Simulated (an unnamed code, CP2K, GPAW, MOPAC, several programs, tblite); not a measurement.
# What cheap methods get right for ScCuO2, part 2 of 3

Aim: run ScCuO2 through methods of unlike cost and see what each gets, and at what price.

Several programs; a static lattice, no spin polarisation. The steps go on from the part before.

### Step 5. PBE/SZV (small basis, CP2K 2026.2)

File run.inp:

```
&GLOBAL
 PROJECT run
 RUN_TYPE ENERGY_FORCE
 PRINT_LEVEL LOW
&END GLOBAL
&FORCE_EVAL
 METHOD QS
 STRESS_TENSOR ANALYTICAL
 &DFT
  BASIS_SET_FILE_NAME BASIS_MOLOPT
  POTENTIAL_FILE_NAME GTH_POTENTIALS
  &QS
   EXTRAPOLATION USE_GUESS
  &END QS
  &MGRID
   CUTOFF 500
   REL_CUTOFF 50
  &END MGRID
  &XC
   &XC_FUNCTIONAL PBE
   &END XC_FUNCTIONAL
  &END XC
  &KPOINTS
   SCHEME MONKHORST-PACK 5 5 5
   SYMMETRY F
   FULL_GRID F
  &END KPOINTS
  &SCF
   ADDED_MOS 10
   EPS_SCF 1e-6
   MAX_SCF 80
   &DIAGONALIZATION
   &END DIAGONALIZATION
   &MIXING
    METHOD BROYDEN_MIXING
    ALPHA 0.3
   &END MIXING
   &SMEAR
    METHOD FERMI_DIRAC
    ELECTRONIC_TEMPERATURE [K] 232
   &END SMEAR
   &PRINT
    &ITERATION_INFO
    &END ITERATION_INFO
   &END PRINT
  &END SCF
  &PRINT
   &BAND_STRUCTURE
    FILE_NAME bands.bs
    ADDED_MOS 6
    &KPOINT_SET
     UNITS B_VECTOR
     SPECIAL_POINT 0.00000000 0.00000000 0.00000000
     NPOINTS 0
    &END KPOINT_SET
    &KPOINT_SET
     UNITS B_VECTOR
     SPECIAL_POINT 0.50000000 0.50000000 0.50000000
     NPOINTS 0
    &END KPOINT_SET
    &KPOINT_SET
     UNITS B_VECTOR
     SPECIAL_POINT 0.81550525 0.18449475 0.50000000
     NPOINTS 0
    &END KPOINT_SET
    &KPOINT_SET
     UNITS B_VECTOR
     SPECIAL_POINT 0.50000000 -0.18449475 0.18449475
     NPOINTS 0
    &END KPOINT_SET
    &KPOINT_SET
     UNITS B_VECTOR
     SPECIAL_POINT 0.50000000 0.00000000 0.00000000
     NPOINTS 0
    &END KPOINT_SET
    &KPOINT_SET
     UNITS B_VECTOR
     SPECIAL_POINT 0.34224737 -0.34224737 0.00000000
     NPOINTS 0
    &END KPOINT_SET
    &KPOINT_SET
     UNITS B_VECTOR
     SPECIAL_POINT 0.65775263 0.00000000 0.34224737
     NPOINTS 0
    &END KPOINT_SET
    &KPOINT_SET
     UNITS B_VECTOR
     SPECIAL_POINT 0.50000000 0.00000000 0.50000000
     NPOINTS 0
    &END KPOINT_SET
    &KPOINT_SET
     UNITS B_VECTOR
     SPECIAL_POINT 0.00000000 0.00000000 0.50000000
     NPOINTS 0
    &END KPOINT_SET
    &KPOINT_SET
     UNITS B_VECTOR
     SPECIAL_POINT 0.25000000 0.00000000 0.00000000
     NPOINTS 0
    &END KPOINT_SET
    &KPOINT_SET
     UNITS B_VECTOR
     SPECIAL_POINT 0.00000000 0.25000000 0.00000000
     NPOINTS 0
    &END KPOINT_SET
    &KPOINT_SET
     UNITS B_VECTOR
     SPECIAL_POINT 0.00000000 0.00000000 0.25000000
     NPOINTS 0
    &END KPOINT_SET
    &KPOINT_SET
     UNITS B_VECTOR
     SPECIAL_POINT 0.25000000 0.25000000 0.00000000
     NPOINTS 0
    &END KPOINT_SET
    &KPOINT_SET
     UNITS B_VECTOR
     SPECIAL_POINT 0.25000000 0.00000000 0.25000000
     NPOINTS 0
    &END KPOINT_SET
    &KPOINT_SET
     UNITS B_VECTOR
     SPECIAL_POINT 0.00000000 0.25000000 0.25000000
     NPOINTS 0
    &END KPOINT_SET
    &KPOINT_SET
     UNITS B_VECTOR
     SPECIAL_POINT 0.25000000 0.25000000 0.25000000
     NPOINTS 0
    &END KPOINT_SET
   &END BAND_STRUCTURE
  &END PRINT
 &END DFT
 &SUBSYS
  &CELL
   A 5.97277741 0.00000000 0.00000000
   B 5.10703607 3.09713618 0.00000000
   C 5.10703607 1.42756791 2.74850912
  &END CELL
  &COORD
   SCALED
   Sc 0.50000000 0.50000000 0.50000000
   Cu -0.00000000 -0.00000000 -0.00000000
   O 0.10695983 0.10695983 0.10695983
   O 0.89304017 0.89304017 0.89304017
  &END COORD
  &KIND Sc
   BASIS_SET SZV-MOLOPT-SR-GTH
   POTENTIAL GTH-PBE
  &END KIND
  &KIND Cu
   BASIS_SET SZV-MOLOPT-SR-GTH
   POTENTIAL GTH-PBE
  &END KIND
  &KIND O
   BASIS_SET SZV-MOLOPT-SR-GTH
   POTENTIAL GTH-PBE
  &END KIND
 &END SUBSYS
 &PRINT
  &STRESS_TENSOR
  &END STRESS_TENSOR
  &FORCES
  &END FORCES
 &END PRINT
&END FORCE_EVAL
```

Run with:

```bash
$ cp2k.psmp -i run.inp
```

The program printed, shortened:

```text
[...]
 CP2K| version string:                                       CP2K version 2026.2
[...]
                             - Atoms:                                          4
[...]
                             - Spherical basis functions:                     27
[...]
 Number of electrons:                                                         34
[...]
  *** SCF run converged in    21 steps ***
[...]
  Overlap energy of the core charge distribution:               0.00000014162023
  Self energy of the core charge distribution:               -236.11355050323138
  Core Hamiltonian energy:                                     68.26789450711853
  Hartree energy:                                              62.02745709344437
  Exchange-correlation energy:                                -21.17386808981686
  Electronic entropic energy:                                  -0.00000000000000
  Fermi energy:                                                 0.28768719552976
  Total energy:                                              -126.99206685086513
  Total energy (extrapolated to T->0):                       -126.99206685086513
[...]
 ENERGY| Total FORCE_EVAL ( QS ) energy [hartree]           -126.992071534560296
[...]
```

Gap 2.12 eV; pressure 4.4 GPa.

Further single points at scaled volumes (the reference cell, shape and fractional coordinates held; logs not shown):

```csv
volume (Å³/atom),"energy (meV/atom, from the lowest)"
11.19,165.9
11.95,49.0
12.71,0.0
13.47,1.3
14.24,39.5
```

A third-order Birch-Murnaghan fit gives V₀ = 13.06 Å³ an atom and B₀ = 156 GPa, with shape and fractional coordinates held.

### Step 6. GLLB-SC (model potential, GPAW 26.7.0)

GLLB-SC adds a derivative discontinuity to the Kohn-Sham gap; it has no energy to relax with.

File run.py:

```python
import json
from ase import Atoms
from gpaw import GPAW, PW, FermiDirac

atoms = Atoms(['Sc', 'Cu', 'O', 'O'],
              cell=[[1.60793039, 0.92833904, 5.67686678], [-1.60793039, 0.92833904, 5.67686678], [0.0, -1.85667809, 5.67686678]],
              scaled_positions=[[0.5, 0.5, 0.5], [0.0, 0.0, 0.0], [0.106959832, 0.106959832, 0.106959832], [0.893040168, 0.893040168, 0.893040168]],
              pbc=True)
calc = GPAW(mode=PW(400), xc='GLLBSC', kpts={'size': (6, 6, 6), 'gamma': True},
            occupations=FermiDirac(0.02), maxiter=100, legacy_gpaw=True, txt='gpaw.txt')
atoms.calc = calc
res = {'energy': atoms.get_potential_energy(force_consistent=True)}
res['electrons'] = calc.get_number_of_electrons()
res['k'] = calc.get_ibz_k_points().tolist()
res['levels'] = [calc.get_eigenvalues(kpt=i).tolist() for i in range(len(res['k']))]
points = [[0.0, 0.0, 0.0], [0.5, 0.5, 0.5], [0.815505, 0.184495, 0.5], [0.5, -0.184495, 0.184495], [0.5, 0.0, 0.0], [0.342247, -0.342247, 0.0], [0.657753, 0.0, 0.342247], [0.5, 0.0, 0.5], [0.0, 0.0, 0.5]]
bands = calc.fixed_density(kpts=points, symmetry='off', nbands=round(res['electrons']) // 2 + 6, convergence={'bands': -2}, txt='bands.txt')
res['points'] = [bands.get_eigenvalues(kpt=i).tolist() for i in range(len(points))]
homo, lumo = bands.get_homo_lumo()
potential = calc.hamiltonian.xc.response.calculate_discontinuity_potential(homo, lumo)
res['discontinuity'] = bands.hamiltonian.xc.response.calculate_discontinuity(potential)
json.dump(res, open('results.json', 'w'))
print('free energy (eV):', round(res['energy'], 5))
```

Run with:

```bash
$ python run.py
```

The program printed:

```text
___ ___ ___ _ _ _
 |   |   |_  | | | |
 | | | | | . | | | |
 |__ |  _|___|_____|  26.7.0
 |___|_|

OpenMP: False

Versions:

Paths:

Git-hashes:

OMP_NUM_THREADS: 1

Input parameters:
  kpts: {gamma: True,
         size: (6, 6, 6)}
  maxiter: 100
  mode: {ecut: 400.0,
         name: pw}
  occupations: {fixmagmom: False,
                name: fermi-dirac,
                width: 0.02}
  xc: GLLBSC

System changes: positions, numbers, cell, pbc, initial_charges, initial_magmoms

Initialize ...

species:
  Sc:
    name:    Scandium
    id:
    Z:       21.0
    valence: 11
    core:    10
    charge:  0.0  # [|e|]
    compensation charges:
      type: gauss
      rc: 0.39  # [Å]
      lmax: 2
    cutoffs:
      filter: 2.14  # [Å]
      core: 1.08  # [Å]
    projectors
    | kind |    occ | energy [eV] | rcut [Å] |
    |------|--------|-------------|----------|
    |   3s |  2.000 |     -54.858 |    1.228 |
    |   4s |  2.000 |      -4.255 |    1.228 |
    |   3p |  6.000 |     -33.283 |    1.281 |
    |   4p |  0.000 |      -1.404 |    1.281 |
    |   3d |  1.000 |      -2.628 |    1.196 |
    |    d |        |      24.584 |    1.196 |

    Using partial waves for Sc as LCAO basis

  Cu:
    name:    Copper
    id:
    Z:       29.0
    valence: 11
    core:    18
    charge:  0.0  # [|e|]
    compensation charges:
      type: gauss
      rc: 0.33  # [Å]
      lmax: 2
    cutoffs:
      filter: 2.06  # [Å]
      core: 2.38  # [Å]
    projectors
    | kind |    occ | energy [eV] | rcut [Å] |
    |------|--------|-------------|----------|
    |   4s |  1.000 |      -7.104 |    1.164 |
    |   4p |  0.000 |      -2.358 |    1.164 |
    |   3d | 10.000 |      -8.481 |    1.058 |
    |    s |        |      20.107 |    1.164 |
    |    p |        |      24.854 |    1.164 |
    |    d |        |      18.730 |    1.058 |

    Using partial waves for Cu as LCAO basis

  O:
    name:    Oxygen
    id:
    Z:       8.0
    valence: 6
    core:    2
    charge:  0.0  # [|e|]
    compensation charges:
      type: gauss
      rc: 0.21  # [Å]
      lmax: 2
    cutoffs:
      filter: 1.17  # [Å]
      core: 0.83  # [Å]
    projectors
    | kind |    occ | energy [eV] | rcut [Å] |
    |------|--------|-------------|----------|
    |   2s |  2.000 |     -28.986 |    0.688 |
    |   2p |  4.000 |     -13.358 |    0.598 |
    |    s |        |      -1.774 |    0.688 |
    |    p |        |      13.853 |    0.598 |
    |    d |        |       0.000 |    0.619 |

    Using partial waves for O as LCAO basis

Reference energy: -69814.893034  # eV

Spin-paired calculation

Convergence criteria:
 Maximum [total energy] change in last 3 cyles: 0.0005 eV / valence electron
 Maximum integral of absolute [dens]ity change: 0.0001 electrons / valence electron
 Maximum integral of absolute [eigenst]ate change: 4e-08 eV^2 / valence electron
 Maximum number of scf [iter]ations: 100
 (Square brackets indicate name in SCF output, whereas a 'c' in
 the SCF output indicates the quantity has converged.)

Symmetries present (total): 4

  ( 1  0  0)  ( 0  1  0)  ( 0 -1  0)  (-1  0  0)
  ( 0  1  0)  ( 1  0  0)  (-1  0  0)  ( 0 -1  0)
  ( 0  0  1)  ( 0  0  1)  ( 0  0 -1)  ( 0  0 -1)

216 k-points: 6 x 6 x 6 Monkhorst-Pack grid + [1/12,1/12,1/12]
68 k-points in the irreducible part of the Brillouin zone
       k-points in crystal coordinates                weights
   0:     0.00000000    0.00000000    0.00000000          1/216
   1:     0.00000000    0.00000000    0.16666667          2/216
   2:     0.00000000    0.00000000    0.33333333          2/216
   3:     0.00000000    0.00000000    0.50000000          1/216
   4:     0.16666667   -0.16666667    0.00000000          2/216
   5:     0.16666667   -0.16666667    0.16666667          4/216
   6:     0.16666667   -0.16666667    0.33333333          4/216
   7:     0.16666667   -0.16666667    0.50000000          2/216
   8:     0.16666667    0.00000000   -0.33333333          4/216
   9:     0.16666667    0.00000000   -0.16666667          4/216
          ...
  67:     0.50000000    0.50000000    0.50000000          1/216

Wave functions: Plane wave expansion
  Cutoff energy: 400.000 eV
  Number of coefficients (min, max): 895, 940
  Pulay-stress correction: 0.000000 eV/Ang^3 (de/decut=0.000000)
  Using FFTW library
  ScaLapack parameters: grid=1x1, blocksize=None
  Wavefunction extrapolation:
    Improved wavefunction reuse through dual PAW basis

Occupation numbers: Fermi-Dirac:
  width: 0.0200  # eV

Eigensolver
   Davidson(niter=2)

Densities:
  Coarse grid: 28*28*28 grid
  Fine grid: 56*56*56 grid
  Total Charge: 0.000000

Density mixing:
  Method: separate
  Backend: msr1
  Linear mixing parameter: 0.05
  old densities: 10
  Width of damping distribution: 1.1
  Damping of long wavelength oscillations: 20

Hamiltonian:
  XC and Coulomb potentials evaluated on a 56*56*56 grid
  Using the GLLBSC Exchange-Correlation functional
  External potential:
    NoExternalPotential

XC parameters: GLLBSC functional being used consists of
  -----------------------------------------------------------------------
  | Weight | Module     | Description                                   |
  -----------------------------------------------------------------------
  |  1.000 | SCREENING  | GGA_X_PBE_SOL with 2 nearest neighbor stencil |
  |  1.000 | RESPONSE   | eps=0.0500 eV                                 |
  |  1.000 | XC         | GGA_C_PBE_SOL with 2 nearest neighbor stencil |
  -----------------------------------------------------------------------

Total number of cores used: 1

Number of atoms: 4
Number of atomic orbitals: 30
Number of bands in calculation: 25
Number of valence electrons: 34
Bands to converge: occupied

... initialized

Initializing position-dependent things.

Density initialized from atomic densities
Creating initial wave functions:
  25 bands from LCAO basis set

       O

       Sc

       O

       Cu

Atomic positions and initial magnetic moments

Positions:
   0 Sc     0.000000   -0.000000    8.515300    ( 0.0000,  0.0000,  0.0000)
   1 Cu     0.000000    0.000000    0.000000    ( 0.0000,  0.0000,  0.0000)
   2 O      0.000000   -0.000000    1.821590    ( 0.0000,  0.0000,  0.0000)
   3 O     -0.000000   -0.000000   15.209010    ( 0.0000,  0.0000,  0.0000)

Unit cell:
           periodic     x           y           z      points  spacing
  1. axis:    yes    1.607930    0.928339    5.676867    28     0.0982
  2. axis:    yes   -1.607930    0.928339    5.676867    28     0.0982
  3. axis:    yes    0.000000   -1.856678    5.676867    28     0.0982

  Lengths:   5.972777   5.972777   5.972777
  Angles:   31.234505  31.234505  31.234505

Effective grid spacing dv^(1/3) = 0.1323

iter:   1   -35.956288
iter:   2   -30.607112   -0.41  -1.04
iter:   3   -27.803760   -0.71  -1.10
iter:   4   -25.278186   -0.58  -1.29
iter:   5   -26.367240   -0.79  -1.60
iter:   6   -24.981108   -1.55  -1.54
iter:   7   -24.783566   -1.90  -2.22
iter:   8   -24.860679   -2.79  -2.34
iter:   9   -24.901963   -3.46  -2.77
iter:  10   -24.890750   -4.08  -2.87
iter:  11   -24.872437   -4.38  -3.28
iter:  12   -24.866334   -4.71  -3.86
iter:  13   -24.869959c  -5.46  -3.73
iter:  14   -24.870790c  -5.89  -4.28c
iter:  15   -24.871042c  -6.72  -4.56c
iter:  16   -24.870904c  -7.20  -5.16c
iter:  17   -24.870881c  -7.89c -5.52c

Converged after 17 iterations.

Dipole moment: (-0.000000, 0.000000, -0.000000) |e|*Ang

Energy contributions relative to reference atoms: (reference = -69814.893034)

Kinetic:        +14.006023
Potential:      -13.616110
External:        +0.000000
XC:             -25.250698
Entropy (-ST):   -0.000000
Local:           -0.010097
SIC:             +0.000000
--------------------------
Free energy:    -24.870881
Extrapolated:   -24.870881

GLLBSC response reference energy: 2.72586 eV (from HOMO)

Showing only first 2 kpts
 Kpt  Band  Eigenvalues  Occupancy
  0    15      1.66830    2.00000
  0    16      1.66852    2.00000
  0    17      5.89423    0.00000
  0    18      7.96287    0.00000

  1    15      1.76556    2.00000
  1    16      1.77991    2.00000
  1    17      6.27562    0.00000
  1    18      7.82246    0.00000

Fermi level: 5.27196

Gap: 3.168 eV
Transition (v -> c):
  (s=0, k=53, n=16, [0.50, 0.17, -0.17]) -> (s=0, k=0, n=17, [0.00, 0.00, 0.00])
Direct/indirect transitions are different
Direct gap: 3.633 eV
Transition at: (s=0, k=48, n=16, [0.50, 0.00, 0.00])

free energy (eV): -24.87088
```

Hardware: 1 thread of Intel Xeon Platinum 8259CL at 2.50GHz (Skylake/Cascade Lake), shared host.

Kohn-Sham gap 3.17 eV; with the derivative discontinuity of 1.21 eV the gap is 4.38 eV.

(Part 2 of 3 ends here.)
